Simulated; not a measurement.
# RbLuS2: Wannier functions and tight-binding models, part 2 of 4

Where do the localised orbitals of RbLuS2 sit, how far are they spread, and how do the settings change that? The runs, in order: PBE, anion s p, 6×6×6; PBE, anion s p, 4×4×4; PBE, anion p, 6×6×6; PBE, metal d and anion p, 6×6×6; PBE, metal d, 6×6×6; r2SCAN, anion s p, 6×6×6; r2SCAN, anion p, 6×6×6; r2SCAN, metal d, 6×6×6; HSE06, anion s p, 6×6×6 (level, trial orbitals, Wannier mesh).

Plane waves, PAW; no spin-orbit coupling unless a run is so named. The steps go on from the part before.

### 4 PBE, anion p, 6×6×6

The input, input.yaml:

```yaml
crystal:
  lattice:
    - [1.9884272488, 1.1480190074, 7.6358285434]
    - [-1.9884272488, 1.1480190074, 7.6358285434]
    - [0.0, -2.2960380147, 7.6358285434]
  atoms:
    - { symbol: Rb, position: [0.0, 0.0, 0.0] }
    - { symbol: Lu, position: [0.5, 0.5, 0.5] }
    - { symbol: S, position: [0.2297281989, 0.2297281989, 0.2297281989] }
    - { symbol: S, position: [0.7702718011, 0.7702718011, 0.7702718011] }
kpoints:
  mp_grid: { grid: [6, 6, 6] }
  band_path:
    path:
      - [[0.0, 0.0, 0.0], [0.5, 0.5, 0.5], [0.818263981874, 0.181736018126, 0.5]]
      - [[0.5, -0.181736018126, 0.181736018126], [0.5, 1.07501255003e-16, 9.490313786645e-17], [0.0, 0.0, 0.0], [0.340868009063, -0.340868009063, -1.303088958267e-17]]
      - [[0.659131990937, -5.094987178402e-17, 0.340868009063], [0.5, -9.948329811316e-17, 0.5], [0.0, 0.0, 0.0]]
    npoints: 10
hamiltonian:
  xc: pbe
scf:
  occupations: { method: fixed }
  n_extra_bands: 6
output:
  forces: false
  stress: false
  eigenvalues: true
  wannier:
    kmesh: [6, 6, 6]
    projections: [{ species: S, l: p, shell: 3 }]
    minimise: true
    write_hr: true
    conv_tol: 1.0e-08
    max_iter: 3000
```

Started as:

```
> dft run input.yaml --threads 4 --pin off --max-ram 3686MiB --backend cpu --events-out ev --progress --plain --runs-dir out
```

Standard output:

```text
Warning: RAYON_NUM_THREADS=4 ignored (pool sized by the plan → 4); use --threads N
basis.fft_grid_basis auto: the FFT boxes are laid along the combinations [[1, 0, -1], [0, 1, -1], [0, 0, 1]] of the cell's own vectors, 3.977, 3.977 and 7.974 Å long. The dense box has 27×27×54 points. Along the cell's own vectors, as sized, it would have 54×54×54, 4.00 times as many. Of the 12 symmetry operations that the crystal satisfies within crystal.symmetry.tolerance (time reversal apart; of a slab, those that keep its plane) the dense box along the cell's own vectors carries 12, and the one as laid loses 8 of those. basis.fft_grid_basis: typed keeps the cell's own vectors: state it where this run's energies or levels are differenced outside the engine with another run's, or held beside a run that keeps those vectors.
Lu: projections on atomic orbitals take those of the free atom [Kr 4d10] 4f14 5s2 5p6 5d1 6s2, of charge +0.00 (hamiltonian.pseudopotentials.projection_atoms); the dataset's partial waves leave at most 5.1e-5 of an orbital's norm unspanned inside its sphere
scf.n_extra_bands = 6 over 23 filled bands (N_el = 46.0): the run solves 29 bands
Engine: dft, aarch64-unknown-linux-gnu
Pseudopotentials: kind: paw
Pseudopotential: Rb, paw, valence charge 9, recommended cutoff 420 eV (normal), Rb.paw
Pseudopotential: Lu, paw, valence charge 25, recommended cutoff 420 eV (normal), Lu.paw
Pseudopotential: S, paw, valence charge 6, recommended cutoff 420 eV (normal), S.paw
Functional definition: PBE
  parameter kappa = 0.804
  parameter beta = 0.06672455060314922
  exchange = pbe_x(kappa = kappa, mu = beta*pi^2/3)
  correlation = pbe_c(beta = beta)
Crystal: 4 atoms, lattice volume = 104.584 Å³
Basis set: ecut = 420 eV, 2035 PW (Γ), FFT grids on a1−a3, a2−a3, a3
Bands: 29, of which v1, the nominal top of the filled ones, is band 23 counted from 1 (22 counted from 0)
Symmetry: 12 space group operations
Space group: R-3m (ITA 166), of the structure as read, at distance tolerance 4.7e-5 Å
k-points: 32 of 216
Non-local potential: Rb, projectors of the file, l = 0: 3, l = 1: 2, l = 2: 2
Non-local potential: Lu, projectors of the file, l = 0: 3, l = 1: 2, l = 2: 2, l = 3: 3
Non-local potential: S, projectors of the file, l = 0: 2, l = 1: 2, l = 2: 2
PAW form: soft (Blöchl's): semilocal exchange-correlation on the pseudo side does not see the compensation charge
PAW one-centre angular grid: Rb, 110 points (default); XC on 64 Gauss nodes
PAW one-centre angular grid: Lu, 590 points (default); XC on 64 Gauss nodes
PAW one-centre angular grid: S, 110 points (default); XC on 64 Gauss nodes
Initial density: superposition of atomic densities (neutral atoms: chi_scale 0, normalization atom), corrected by the library's trained network
Initial wavefunctions: pseudopotential atomic-orbital guess
Functional: x = pbe(κ = 0.804, μ = 0.2195149727645171), c = pbe(β = 0.06672455060314922)
SCF iter   1: F=—  HF=-19811.180630 eV  |F-HF|=—  |Δ(HF+E_count)|=         —  Δρ=6.93e-4  dr2=6.18e-4  ethr=1.77e-3  ⟨swp⟩=5.7  Hψ=3717  notcnv=0  defer=97
preconditioner: auto → Resta (q_TF=auto, 2.379 Å⁻¹)  ε∞=5.8  [insulator: Δε(μ)=2.276 eV  Ē_g=9.919 eV  n_scr=28 (ndim 8)  ℏωp=21.8 eV  f_vac=0.052  ε∞_Penn≈5.8]
SCF iter   2: F=—  HF=-19811.178970 eV  |F-HF|=—  |Δ(HF+E_count)|=   1.66e-3  Δρ=9.13e-4  dr2=5.48e-4  ethr=1.34e-6  ⟨swp⟩=3.9  Hψ=3136  notcnv=0  defer=126
SCF iter   3: F=—  HF=-19811.177641 eV  |F-HF|=—  |Δ(HF+E_count)|=   1.33e-3  Δρ=3.01e-4  dr2=9.51e-5  ethr=1.19e-6  ⟨swp⟩=3.0  Hψ=2059  notcnv=0  defer=126
SCF iter   4: F=—  HF=-19811.177550 eV  |F-HF|=—  |Δ(HF+E_count)|=   9.12e-5  Δρ=9.27e-5  dr2=1.06e-5  ethr=2.07e-7  ⟨swp⟩=3.0  Hψ=2031  notcnv=0  defer=122
SCF iter   5: F=—  HF=-19811.177554 eV  |F-HF|=—  |Δ(HF+E_count)|=   4.00e-6  Δρ=3.44e-5  dr2=1.24e-6  ethr=2.30e-8  ⟨swp⟩=2.0  Hψ=1604  notcnv=0  defer=125
SCF iter   6: F=—  HF=-19811.177555 eV  |F-HF|=—  |Δ(HF+E_count)|=   1.18e-6  Δρ=1.57e-5  dr2=1.30e-7  ethr=2.69e-9  ⟨swp⟩=2.0  Hψ=1615  notcnv=0  defer=125
SCF iter   7: F=—  HF=-19811.177554 eV  |F-HF|=—  |Δ(HF+E_count)|=   1.51e-6  Δρ=5.70e-6  dr2=1.92e-8  ethr=2.17e-10  ⟨swp⟩=13.7  Hψ=6421  notcnv=0
SCF iter   8: F=-19811.177554 eV  HF=-19811.177554 eV  |F-HF|=4.50e-9  |Δ(HF+E_count)|=   1.69e-7  Δρ=1.00e-6  dr2=7.91e-10  ethr=4.17e-11  ⟨swp⟩=4.5  Hψ=3282  notcnv=0
SCF 1 converged in 8 iterations: F = -19811.177554 eV  dr2 = 7.91e-10
NSCF: frozen V_eff on 73 k-points
NSCF: frozen V_eff on 35 k-points
the Wannier pass solved 35 of the 216 points of its mesh, and has the states at the others by symmetry: states obtained by the crystal's operations at points that were solved too leave a residual of 4.68e-13 eV (read by the count's bands and the next), within 8.33e-6 eV
SCF converged after 8 iterations
Free energy (F): -19811.177554 eV
Harris-Foulkes:  -19811.177554 eV  (|F-HF|=4.50e-9)
Internal energy: -19811.177554 eV  (E = F + TS)
E sigma→0 (E₀):  -19811.177554 eV
Fermi energy:    7.159307 eV
--- Per-component energies (eV) ---
  E_band       = -163.905402
  E_kinetic    = 827.114981
  E_local      = -9844.979599  (includes V_loc(G=0)·N_el)
  E_nonlocal   = 805.621649
  E_hartree    = 4157.403740
  E_xc         = -545.960058
  E_vxc        = -573.952574  (∫ρ·V_xc dr)
  E_paw        = -11192.099210  (= ΣΔE_a)
  E_vpaw       = 307.483378  (= ΣTr[D̂ρ^β])
  E_aug_tail   = 0.000034  (compensation charges beyond the density's cutoff)
  E_ewald      = -4018.279090
  E_smearing   = -0.000000  (= −TS)
  E_closure    = -0.000000  (closes the sum)
  Σ components = -19811.177554   (vs F -19811.177554, Δ=0.00e0)
--- Band table (eV; the first three rows and the last of 32) ---
  k-point 0: bands = ["-47.8187", "-18.9274", "-18.5613", "-18.4504", "-18.4504", "-4.5600", "-4.1556", "-2.8166", "-2.8166", "-2.4049", "3.4106", "3.4106", "3.4305", "3.4491", "3.4666", "3.4666", "3.4992", "3.9270", "5.4474", "5.4474", "6.8797", "7.1593", "7.1593", "10.3236", "10.8743", "10.9075", "10.9075", "12.7401", "12.8902"]
  k-point 1: bands = ["-47.8180", "-18.9122", "-18.5550", "-18.4810", "-18.4570", "-4.4102", "-4.0749", "-2.9503", "-2.8554", "-2.5008", "3.4065", "3.4189", "3.4363", "3.4500", "3.4523", "3.4657", "3.4862", "4.2369", "5.1615", "5.5393", "6.0980", "6.8363", "6.8700", "10.5467", "10.9327", "11.4630", "11.7870", "12.4150", "13.0725"]
  k-point 2: bands = ["-47.8166", "-18.8816", "-18.5460", "-18.5376", "-18.4703", "-4.1657", "-3.8902", "-3.1164", "-2.9314", "-2.6925", "3.4164", "3.4240", "3.4313", "3.4528", "3.4634", "3.4674", "3.4712", "4.2654", "4.7996", "5.3995", "5.6808", "6.3784", "6.4810", "10.0749", "11.6662", "12.1518", "12.3624", "12.9014", "13.5025"]
  k-point 31: bands = ["-47.8187", "-18.9284", "-18.5602", "-18.4504", "-18.4504", "-4.8063", "-3.6638", "-2.8167", "-2.8167", "-2.7011", "3.4083", "3.4099", "3.4099", "3.4489", "3.4666", "3.4666", "3.4992", "4.3875", "5.4857", "5.4857", "6.0812", "7.0693", "7.0693", "10.9358", "10.9719", "10.9719", "11.1916", "12.5333", "13.3778"]
Wannier search: line search 1 of at most 3000: gauge-dependent spread (as the search counts it) 0.1706663 Å², largest recent change 6.2e-3 Å² and fall left 9.4e-6 Å² against conv_tol 1.0e-8 Å², 0 stops escaped
```

Run time: 4.7 s. Hardware: 4 threads of Arm Neoverse V2, shared host; peak memory 0.5 GiB.

wannier.win, as written (k points left out):

```
! dft wannier90 interface
! projections by site (counted from 0) and shell: 2 3P, 3 3P
! states of the run's bands (counted from 1): 18-23
! their least projectability: 0.8262
num_bands = 6
num_wann  = 6
num_iter  = 2000
conv_tol = 1e-8
conv_window = 5
guiding_centres = true
write_hr = true

begin unit_cell_cart
Ang
  1.9884272488069281  1.1480190073793335  7.635828543397494
  -1.9884272488069281  1.1480190073793335  7.635828543397494
  0.0  -2.2960380147086674  7.635828543405012
end unit_cell_cart

begin atoms_frac
Rb  0.0  0.0  0.0
Lu  0.5  0.5  0.5
S  0.2297281989  0.2297281989  0.2297281989
S  0.7702718011  0.7702718011  0.7702718011
end atoms_frac

mp_grid = 6 6 6
```

wannier.win names the bands that the functions span: 18-23 (counted from 1; 23 are filled).

The head of wannier.spreads.toml:

```toml
omega_i_ang2 = 14.833974623928356
omega_d_ang2 = 0.010328909120590148
omega_od_ang2 = 0.1599110255439723
omega_total_ang2 = 15.004214558592919
least_projectability = 0.8261994909257706
b_vectors_match_mmn = true
n_iter = 24
converged = true
rejected_fitted_steps = 0
```

The functions (centres in Å, on-site energies from the top of the filled bands):

| n | x | y | z | spread (Å²) | on-site (eV) | nearest atoms | distance (Å) |
| --- | --- | --- | --- | --- | --- | --- | --- |
| 1 | -0.005 | -0.003 | 5.226 | 2.510 | -1.620 | S3 | 0.04 |
| 2 | 0.033 | -0.049 | 5.121 | 2.496 | -1.692 | S3 | 0.15 |
| 3 | -0.027 | 0.052 | 5.121 | 2.496 | -1.692 | S3 | 0.15 |
| 4 | -0.005 | 0.003 | 17.682 | 2.510 | -1.620 | S4 | 0.04 |
| 5 | 0.033 | 0.049 | 17.786 | 2.496 | -1.692 | S4 | 0.15 |
| 6 | -0.027 | -0.052 | 17.786 | 2.496 | -1.692 | S4 | 0.15 |

The largest hoppings ⟨m, 0|H|n, R⟩, one of each Hermitian pair (signs follow the phases of the functions):

| m | n | R | distance (Å) | t (eV) |
| --- | --- | --- | --- | --- |
| 4 | 1 | 1 1 0 | 3.63 | 0.312 |
| 6 | 3 | 0 0 2 | 5.19 | 0.304 |
| 3 | 3 | 1 0 -1 | 3.98 | 0.276 |
| 6 | 6 | 0 1 -1 | 3.98 | 0.276 |
| 5 | 5 | 1 -1 0 | 3.98 | 0.275 |
| 2 | 2 | 1 -1 0 | 3.98 | 0.275 |
| 4 | 3 | 1 1 0 | 3.58 | 0.274 |
| 6 | 1 | 1 1 0 | 3.58 | 0.274 |
| 4 | 3 | 0 1 1 | 3.55 | -0.251 |
| 6 | 1 | 1 0 1 | 3.55 | -0.251 |
| 4 | 1 | 1 0 1 | 3.64 | 0.250 |
| 4 | 1 | 0 1 1 | 3.64 | 0.250 |
| 4 | 2 | 1 0 1 | 3.59 | 0.246 |
| 5 | 1 | 0 1 1 | 3.59 | -0.246 |

Interpolated bands at the corners of the path, eV from the top of the filled bands:

| point | e1 | e2 | e3 | e4 | e5 | e6 |
| --- | --- | --- | --- | --- | --- | --- |
| Γ | -3.23 | -1.71 | -1.71 | -0.28 | 0.00 | 0.00 |
| T | -2.77 | -1.67 | -1.67 | -1.08 | -0.09 | -0.09 |
| H_2 | -2.79 | -2.48 | -2.26 | -1.37 | -1.31 | -1.28 |
| H_0 | -2.80 | -2.48 | -2.26 | -1.37 | -1.31 | -1.28 |
| L | -3.33 | -2.43 | -1.45 | -1.37 | -1.23 | -0.93 |
| Γ | -3.23 | -1.71 | -1.71 | -0.28 | 0.00 | 0.00 |
| S_0 | -2.80 | -2.47 | -2.26 | -1.38 | -1.34 | -1.25 |
| S_2 | -2.80 | -2.47 | -2.26 | -1.38 | -1.34 | -1.25 |
| F | -3.56 | -2.16 | -1.68 | -1.54 | -0.82 | -0.81 |
| Γ | -3.23 | -1.71 | -1.71 | -0.28 | 0.00 | 0.00 |

Along the path each interpolated band stays within 0.01, 0.02, 0.01, 0.02, 0.01, 0.01 eV of the nearest computed level, from the lowest band up.

### 5 PBE, metal d and anion p, 6×6×6

input.yaml: that of step 4 with these lines changed.

```diff
@@ -29,3 +29,3 @@
     kmesh: [6, 6, 6]
-    projections: [{ species: S, l: p, shell: 3 }]
+    projections: [{ species: Lu, l: d, shell: 5 }, { species: S, l: p, shell: 3 }]
     minimise: true
```

Started as:

```
> dft run input.yaml --threads 4 --pin off --max-ram 3686MiB --backend cpu --events-out ev --progress --plain --runs-dir out
```

Standard output:

```text
Warning: RAYON_NUM_THREADS=4 ignored (pool sized by the plan → 4); use --threads N
basis.fft_grid_basis auto: the FFT boxes are laid along the combinations [[1, 0, -1], [0, 1, -1], [0, 0, 1]] of the cell's own vectors, 3.977, 3.977 and 7.974 Å long. The dense box has 27×27×54 points. Along the cell's own vectors, as sized, it would have 54×54×54, 4.00 times as many. Of the 12 symmetry operations that the crystal satisfies within crystal.symmetry.tolerance (time reversal apart; of a slab, those that keep its plane) the dense box along the cell's own vectors carries 12, and the one as laid loses 8 of those. basis.fft_grid_basis: typed keeps the cell's own vectors: state it where this run's energies or levels are differenced outside the engine with another run's, or held beside a run that keeps those vectors.
Lu: projections on atomic orbitals take those of the free atom [Kr 4d10] 4f14 5s2 5p6 5d1 6s2, of charge +0.00 (hamiltonian.pseudopotentials.projection_atoms); the dataset's partial waves leave at most 5.1e-5 of an orbital's norm unspanned inside its sphere
scf.n_extra_bands = 6 over 23 filled bands (N_el = 46.0): the run solves 29 bands
[... 10 set-up lines as earlier in the session ...]
Crystal: 4 atoms, lattice volume = 104.584 Å³
Basis set: ecut = 420 eV, 2035 PW (Γ), FFT grids on a1−a3, a2−a3, a3
Bands: 29, of which v1, the nominal top of the filled ones, is band 23 counted from 1 (22 counted from 0)
[... 2 set-up lines as earlier in the session ...]
k-points: 32 of 216
[... 10 set-up lines as earlier in the session ...]
SCF iter   1: F=—  HF=-19811.180630 eV  |F-HF|=—  |Δ(HF+E_count)|=         —  Δρ=6.93e-4  dr2=6.18e-4  ethr=1.77e-3  ⟨swp⟩=5.7  Hψ=3717  notcnv=0  defer=97
preconditioner: auto → Resta (q_TF=auto, 2.379 Å⁻¹)  ε∞=5.8  [insulator: Δε(μ)=2.276 eV  Ē_g=9.919 eV  n_scr=28 (ndim 8)  ℏωp=21.8 eV  f_vac=0.052  ε∞_Penn≈5.8]
SCF iter   2: F=—  HF=-19811.178970 eV  |F-HF|=—  |Δ(HF+E_count)|=   1.66e-3  Δρ=9.13e-4  dr2=5.48e-4  ethr=1.34e-6  ⟨swp⟩=3.9  Hψ=3136  notcnv=0  defer=126
SCF iter   3: F=—  HF=-19811.177641 eV  |F-HF|=—  |Δ(HF+E_count)|=   1.33e-3  Δρ=3.01e-4  dr2=9.51e-5  ethr=1.19e-6  ⟨swp⟩=3.0  Hψ=2059  notcnv=0  defer=126
SCF iter   4: F=—  HF=-19811.177550 eV  |F-HF|=—  |Δ(HF+E_count)|=   9.12e-5  Δρ=9.27e-5  dr2=1.06e-5  ethr=2.07e-7  ⟨swp⟩=3.0  Hψ=2031  notcnv=0  defer=122
SCF iter   5: F=—  HF=-19811.177554 eV  |F-HF|=—  |Δ(HF+E_count)|=   4.00e-6  Δρ=3.44e-5  dr2=1.24e-6  ethr=2.30e-8  ⟨swp⟩=2.0  Hψ=1604  notcnv=0  defer=125
SCF iter   6: F=—  HF=-19811.177555 eV  |F-HF|=—  |Δ(HF+E_count)|=   1.18e-6  Δρ=1.57e-5  dr2=1.30e-7  ethr=2.69e-9  ⟨swp⟩=2.0  Hψ=1615  notcnv=0  defer=125
SCF iter   7: F=—  HF=-19811.177554 eV  |F-HF|=—  |Δ(HF+E_count)|=   1.51e-6  Δρ=5.70e-6  dr2=1.92e-8  ethr=2.17e-10  ⟨swp⟩=13.7  Hψ=6421  notcnv=0
SCF iter   8: F=-19811.177554 eV  HF=-19811.177554 eV  |F-HF|=4.50e-9  |Δ(HF+E_count)|=   1.69e-7  Δρ=1.00e-6  dr2=7.91e-10  ethr=4.17e-11  ⟨swp⟩=4.5  Hψ=3282  notcnv=0
SCF 1 converged in 8 iterations: F = -19811.177554 eV  dr2 = 7.91e-10
NSCF: frozen V_eff on 73 k-points
NSCF: frozen V_eff on 35 k-points
the Wannier pass solved 35 of the 216 points of its mesh, and has the states at the others by symmetry: states obtained by the crystal's operations at points that were solved too leave a residual of 4.68e-13 eV (read by the count's bands and the next), within 8.33e-6 eV
NSCF: frozen V_eff on 35 k-points
the Wannier pass solved 35 of the 216 points of its mesh, and has the states at the others by symmetry: states obtained by the crystal's operations at points that were solved too leave a residual of 3.88e-13 eV (read by the count's bands and the next), within 8.33e-6 eV
SCF converged after 8 iterations
Free energy (F): -19811.177554 eV
Harris-Foulkes:  -19811.177554 eV  (|F-HF|=4.50e-9)
Internal energy: -19811.177554 eV  (E = F + TS)
E sigma→0 (E₀):  -19811.177554 eV
Fermi energy:    7.159307 eV
--- Per-component energies (eV) ---
  E_band       = -163.905402
  E_kinetic    = 827.114981
  E_local      = -9844.979599  (includes V_loc(G=0)·N_el)
  E_nonlocal   = 805.621649
  E_hartree    = 4157.403740
  E_xc         = -545.960058
  E_vxc        = -573.952574  (∫ρ·V_xc dr)
  E_paw        = -11192.099210  (= ΣΔE_a)
  E_vpaw       = 307.483378  (= ΣTr[D̂ρ^β])
  E_aug_tail   = 0.000034  (compensation charges beyond the density's cutoff)
  E_ewald      = -4018.279090
  E_smearing   = -0.000000  (= −TS)
  E_closure    = -0.000000  (closes the sum)
  Σ components = -19811.177554   (vs F -19811.177554, Δ=0.00e0)
--- Band table (eV; the first three rows and the last of 32) ---
  k-point 0: bands = ["-47.8187", "-18.9274", "-18.5613", "-18.4504", "-18.4504", "-4.5600", "-4.1556", "-2.8166", "-2.8166", "-2.4049", "3.4106", "3.4106", "3.4305", "3.4491", "3.4666", "3.4666", "3.4992", "3.9270", "5.4474", "5.4474", "6.8797", "7.1593", "7.1593", "10.3236", "10.8743", "10.9075", "10.9075", "12.7401", "12.8902"]
  k-point 1: bands = ["-47.8180", "-18.9122", "-18.5550", "-18.4810", "-18.4570", "-4.4102", "-4.0749", "-2.9503", "-2.8554", "-2.5008", "3.4065", "3.4189", "3.4363", "3.4500", "3.4523", "3.4657", "3.4862", "4.2369", "5.1615", "5.5393", "6.0980", "6.8363", "6.8700", "10.5467", "10.9327", "11.4630", "11.7870", "12.4150", "13.0725"]
  k-point 2: bands = ["-47.8166", "-18.8816", "-18.5460", "-18.5376", "-18.4703", "-4.1657", "-3.8902", "-3.1164", "-2.9314", "-2.6925", "3.4164", "3.4240", "3.4313", "3.4528", "3.4634", "3.4674", "3.4712", "4.2654", "4.7996", "5.3995", "5.6808", "6.3784", "6.4810", "10.0749", "11.6662", "12.1518", "12.3624", "12.9014", "13.5025"]
  k-point 31: bands = ["-47.8187", "-18.9284", "-18.5602", "-18.4504", "-18.4504", "-4.8063", "-3.6638", "-2.8167", "-2.8167", "-2.7011", "3.4083", "3.4099", "3.4099", "3.4489", "3.4666", "3.4666", "3.4992", "4.3875", "5.4857", "5.4857", "6.0812", "7.0693", "7.0693", "10.9358", "10.9719", "10.9719", "11.1916", "12.5333", "13.3778"]
Wannier search: line search 1 of at most 3000: gauge-dependent spread (as the search counts it) 4.2980737 Å², largest recent change 1.2e0 Å² and fall left 3.5e-3 Å² against conv_tol 1.0e-8 Å², 0 stops escaped
WARN: <dir> 468 periodic images of 436 elements of H(R) lie 4.88e-4 to 1.95e-3 Å beyond their element's nearest image, near the 9.77e-4 Å window within which an element is shared among its images; whether they share it moves the interpolated H(k) by 3.8e-2 eV (Frobenius norm, root mean square over the Brillouin zone); at the model's own mesh points H(k) does not change
```

Wall time 8.3 s (4 threads of Arm Neoverse V2, shared host); peak memory 0.6 GiB.

wannier.win names the bands that the functions span: 18-23, combinations of 24-33 (counted from 1; 23 are filled). Combinations are drawn from entangled bands, so such a model needn't follow any one band.

The head of wannier.spreads.toml:

```toml
omega_i_ang2 = 47.17482449885988
omega_d_ang2 = 0.02282210924285291
omega_od_ang2 = 3.9475234885585087
omega_total_ang2 = 51.14517009666124
least_projectability = 0.2359981470599861
b_vectors_match_mmn = true
n_iter = 74
converged = true
rejected_fitted_steps = 3
```

The functions (centres in Å, on-site energies from the top of the filled bands):

| n | x | y | z | spread (Å²) | on-site (eV) | nearest atoms | distance (Å) |
| --- | --- | --- | --- | --- | --- | --- | --- |
| 1 | 0.000 | 0.000 | 11.454 | 4.682 | 3.853 | Lu2 | 0.00 |
| 2 | 0.000 | 0.000 | 11.454 | 10.057 | 5.089 | Lu2 | 0.00 |
| 3 | 0.000 | 0.000 | 11.454 | 10.056 | 5.089 | Lu2 | 0.00 |
| 4 | 0.000 | 0.000 | 11.454 | 4.682 | 3.853 | Lu2 | 0.00 |
| 5 | 0.000 | 0.000 | 11.454 | 4.663 | 3.860 | Lu2 | 0.00 |
| 6 | 0.000 | 0.000 | 5.429 | 2.887 | -1.001 | S3 | 0.17 |
| 7 | 0.017 | -0.030 | 5.242 | 2.808 | -1.037 | S3 | 0.04 |
| 8 | -0.017 | 0.031 | 5.242 | 2.808 | -1.038 | S3 | 0.04 |
| 9 | 0.000 | 0.000 | 17.479 | 2.887 | -1.001 | S4 | 0.17 |
| 10 | -0.017 | 0.030 | 17.666 | 2.808 | -1.037 | S4 | 0.04 |
| 11 | 0.017 | -0.031 | 17.666 | 2.808 | -1.038 | S4 | 0.04 |

The largest hoppings ⟨m, 0|H|n, R⟩, one of each Hermitian pair (signs follow the phases of the functions):

| m | n | R | distance (Å) | t (eV) |
| --- | --- | --- | --- | --- |
| 11 | 3 | 0 0 1 | 2.68 | -1.232 |
| 3 | 8 | 0 0 1 | 2.68 | 1.232 |
| 2 | 7 | 0 1 0 | 2.68 | 1.227 |
| 10 | 2 | 0 1 0 | 2.68 | -1.227 |
| 9 | 3 | 0 0 1 | 2.81 | 0.755 |
| 3 | 6 | 0 0 1 | 2.81 | -0.755 |
| 2 | 6 | 0 1 0 | 2.81 | -0.752 |
| 9 | 2 | 0 1 0 | 2.81 | 0.752 |

Interpolated bands at the corners of the path, eV from the top of the filled bands (the lowest 3 left out):

| point | e4 | e5 | e6 | e7 | e8 | e9 | e10 | e11 |
| --- | --- | --- | --- | --- | --- | --- | --- | --- |
| Γ | -0.28 | 0.00 | 0.00 | 3.75 | 3.75 | 4.89 | 5.75 | 5.75 |
| T | -1.08 | -0.09 | -0.09 | 3.81 | 3.81 | 4.88 | 6.43 | 6.43 |
| H_2 | -1.38 | -1.31 | -1.27 | 3.82 | 4.65 | 4.94 | 6.53 | 6.80 |
| H_0 | -1.38 | -1.32 | -1.28 | 3.82 | 4.65 | 4.94 | 6.53 | 6.80 |
| L | -1.37 | -1.23 | -0.93 | 2.77 | 5.34 | 5.73 | 7.03 | 7.11 |
| Γ | -0.28 | 0.00 | 0.00 | 3.75 | 3.75 | 4.89 | 5.75 | 5.75 |
| S_0 | -1.39 | -1.34 | -1.25 | 3.82 | 4.75 | 4.82 | 6.50 | 6.90 |
| S_2 | -1.39 | -1.34 | -1.25 | 3.82 | 4.75 | 4.82 | 6.50 | 6.90 |
| F | -1.54 | -0.82 | -0.81 | 2.48 | 5.60 | 5.65 | 6.60 | 7.06 |
| Γ | -0.28 | 0.00 | 0.00 | 3.75 | 3.75 | 4.89 | 5.75 | 5.75 |

Along the path each interpolated band stays within 0.02, 0.03, 0.05, 0.03, 0.03, 0.03, 0.20, 0.16, 0.69, 0.35, 1.08 eV of the nearest computed level, from the lowest band up.

Misses of an eV or more mean that the model does not follow those bands.

The least projectability is 0.24: some state is hardly reached by the trial orbitals.

(Continued in part 3 of 4.)
